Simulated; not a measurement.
# YbPb (P4/mmm): relaxation driven by ASE in Python

Aim: a relaxation driven by ASE, for YbPb (P4/mmm), run from a script.

Program: an electronic-structure code through its Python package. Level of theory: DFT PBEsol, plane waves, PAW. These are calculated values, not measurements.

### 1 The structure

Symmetry: P4/mmm, No. 123, tetragonal system. The conventional cell has a = 3.596 Å, b = 3.596 Å, c = 4.443 Å, α = 90.00°, β = 90.00°, γ = 90.00°. Around Yb (site symmetry 4/mmm) lie 8 Pb at 3.38 Å and 4 Yb at 3.60 Å. Pb (site symmetry 4/mmm) has 8 Yb at 3.38 Å and 4 Pb at 3.60 Å as nearest neighbours.

No structure file is read: the coordinates are typed or built in the script.

### 2 The code

ybpb_ase_relax.py reads:

```python
# -*- coding: utf-8 -*-
import warnings

import dft as az
from ase import Atoms
from ase.calculators.calculator import Calculator, all_changes
from ase.optimize import BFGSLineSearch
import numpy as np


class DftEngine(Calculator):
    implemented_properties = ["energy", "free_energy", "forces"]

    def calculate(self, atoms=None, properties=("energy",), system_changes=all_changes):
        super().calculate(atoms, properties, system_changes)
        bare = self.atoms.copy()
        bare.set_constraint()
        bare.set_momenta(None)
        job = (
            az.Crystal.from_ase(bare).calculation()
            .functional("pbesol")
            .basis(420)
            .kpoints(5, 5, 4)
            .occupations(az.OccupationsMethod.METHFESSEL_PAXTON, width=0.05)
            .forces()
        )
        report = job.run(threads=1, backend="cpu").report
        self.results["free_energy"] = report["lagrangian_ev"]
        self.results["energy"] = report.get("lagrangian_sigma0_ev", report["lagrangian_ev"])
        self.results["forces"] = np.array(report["forces_ev_ang"])

warnings.simplefilter("ignore")
atoms = Atoms(
    ["Yb", "Pb"],
    cell=[(3.595638, 0.0, 0.0), (0.0, 3.595638, 0.0), (0.0, 0.0, 4.443)],
    scaled_positions=[
        (0.5, 0.5, 0.5),
        (0.0, 0.0, 0.0),
    ],
    pbc=True,
)
atoms.rattle(0.1, seed=34)
atoms.calc = DftEngine()
before = atoms.get_potential_energy(), atoms.get_volume()
optimiser = BFGSLineSearch(atoms, logfile=None)


def tell():
    fmax = np.linalg.norm(atoms.get_forces(), axis=1).max()
    print(f"step {optimiser.nsteps:2d}  E = {atoms.get_potential_energy():.5f} eV  fmax = {fmax:.4f}  V = {atoms.get_volume():.3f} A^3")


optimiser.attach(tell)
met = optimiser.run(fmax=0.02, steps=15)
print("threshold met:", bool(met), " energy gained:", round(before[0] - atoms.get_potential_energy(), 5), "eV")
print("cell lengths and angles:", np.round(atoms.cell.cellpar(), 3))
print(np.round(atoms.get_scaled_positions(), 4))
```

### 3 The run

Command:

```
python ybpb_ase_relax.py
```

Log:

```text
step  0  E = -25432.35989 eV  fmax = 0.1334  V = 57.442 A^3
step  1  E = -25432.36544 eV  fmax = 0.0142  V = 57.442 A^3
threshold met: True  energy gained: 0.00555 eV
cell lengths and angles: [ 3.596  3.596  4.443 90.    90.    90.   ]
[[0.4974 0.4846 0.4688]
 [0.9965 0.9849 0.9672]]
```

It took 51 s on 1 thread of Arm Neoverse N1, shared host; peak memory 0.49 GiB.

### 4 What each run gave

The 3 runs, in the order started:

```tsv
run	energy from run 3 (meV/atom)	SCF cycles	CPU time (s)
1	2.80	10	15
2	1.30	10	16
3	0.00	10	16
```

Energies are free energies F = E - TS of the smeared occupations. 

### 5 Summary of results

| quantity | value |
| --- | --- |
| runs compared | 3 |
| energy, last run less first | -2.80 meV/atom |

**Reading.** ASE moves the atoms and calls the engine once a geometry, 3 times in all; the potential energy changes by -2.80 meV/atom from the first to the last. Caveats:
- Semilocal functionals put the nearly full 4f shell of Yb too close to the Fermi level.
- The mesh is modest for a metal, so energies can be off by several to tens of meV an atom and pressures by half a GPa or more; differences at equal mesh fare better.
- Spin-orbit coupling, which matters for elements this heavy, is left out.
